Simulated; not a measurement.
# Sr2MgMoO6: a trial structure relaxed, part 3 of 3

Where does Sr2MgMoO6 go from the start given, structure listed in a database for this formula (I4/m, No. 87)?

DFT PBE, scalar-relativistic, plane waves, PAW. The steps go on from the part before.

### Step 4. Variant: mp_grid.shift [0.5, 0.5, 0.5], chi_scale 0.1

The input, input.yaml:

```yaml
crystal:
  lattice:
    - [-2.8035062288, 2.8035062288, 4.0159103419]
    - [2.8035062288, -2.8035062288, 4.0159103419]
    - [2.8035062288, 2.8035062288, -4.0159103419]
  atoms:
    - { symbol: Sr, position: [0.75, 0.25, 0.5] }
    - { symbol: Sr, position: [0.25, 0.75, 0.5] }
    - { symbol: Mg, position: [0.5, 0.5, 0.0] }
    - { symbol: Mo, position: [0.0, 0.0, 0.0] }
    - { symbol: O, position: [0.7594139166, 0.7594139166, 0.0] }
    - { symbol: O, position: [0.2405860834, 0.2405860834, 0.0] }
    - { symbol: O, position: [0.7990349631, 0.7208633153, 0.5198982784] }
    - { symbol: O, position: [0.2009650369, 0.2791366847, 0.4801017216] }
    - { symbol: O, position: [0.7208633153, 0.2009650369, 0.9218283522] }
    - { symbol: O, position: [0.2791366847, 0.7990349631, 0.0781716478] }
basis:
  ecutwfc: 420
kpoints:
  mp_grid: { grid: [8, 8, 8], shift: [0.5, 0.5, 0.5] }
hamiltonian:
  xc: pbe
scf:
  occupations: { method: gaussian, width: 0.02 }
  initial_density: { chi_scale: 0.1 }
output:
  forces: true
  eigenvalues: true
  stress: true
```

Started as:

```bash
> dft run input.yaml --threads 1 --pin off --max-ram 2560MiB --backend cpu --events-out ev --progress --plain --runs-dir out
```

Log, shortened:

```text
Warning: RAYON_NUM_THREADS=1 ignored (pool sized by the plan → 1); use --threads N
[...]
Pseudopotentials: kind: paw
Pseudopotential: Sr, paw, valence charge 10, recommended cutoff 420 eV (normal), Sr.paw
Pseudopotential: Mg, paw, valence charge 10, recommended cutoff 420 eV (normal), Mg.paw
Pseudopotential: Mo, paw, valence charge 14, recommended cutoff 420 eV (normal), Mo.paw
Pseudopotential: O, paw, valence charge 6, recommended cutoff 420 eV (normal), O.paw
[...]
  atom   5  O      0.00000000     0.00000000    -0.00074042
  atom   6  O     -0.00000000     0.00000000     0.00074042
  atom   7  O      0.00277369     0.00261539     0.00000000
  atom   8  O     -0.00277369    -0.00261539     0.00000000
[...]
--- Stress (GPa, compression-positive) ---
       -0.007354       0.000000       0.000000
       -0.000000      -0.007354      -0.000000
        0.000000      -0.000000       0.022272
  P = ⅓ Tr σ = 0.0025 GPa (0.025 kbar)
--- Band table (eV; the first three rows and the last of 76) ---
[...]
```

Run time: 36 s. Hardware: 1 thread of Arm Neoverse V1, shared host; peak memory 0.57 GiB.

| run | ending | energy change | pressure (GPa) | gap (eV) | force (eV/Å) | cycles | time |
| --- | --- | --- | --- | --- | --- | --- | --- |
| step 3 | converged | 0 | 0.0 | 2.22 | 0.00 | - | 3.9 min |
| variant | converged | 0.0 meV/atom | 0.0 | 2.29 | 0.00 | 10 | 36 s |

Changing the k-point mesh and start moves the energy by 0.0 meV/atom, and the gap on the mesh goes from 2.22 to 2.29 eV. The energy is not variational in the mesh, so the sign tells nothing. A gap read on a mesh depends on which points the mesh holds, and a coarse mesh shifts the density too.

### Step 5. Results

This closing draws on all 3 parts. Changes of volume or cell count from the first structure of part 1.

Formation energies count from the elements, computed with the same settings in runs not shown here.

```
                          quantity                                                                      value
               cell (conventional)  a = 5.607 Å, b = 5.607 Å, c = 8.032 Å, α = 90.00°, β = 90.00°, γ = 90.00°
                       space group                                                              I4/m (No. 87)
                            volume                                                              12.63 Å³/atom
                   gap on the mesh                                                                    2.22 eV
formation energy from the elements                                                             -2.639 eV/atom
```

**Reading.** The space group stayed I4/m, and from the first guess the volume went from 12.78 to 12.63 Å³/atom. With -2.64 eV/atom it lies under the elements, which doesn't yet make it stable against other compounds of them.

These are semilocal Kohn-Sham gaps, which aren't the measured quantity. Such gaps usually fall short of the measured ones.
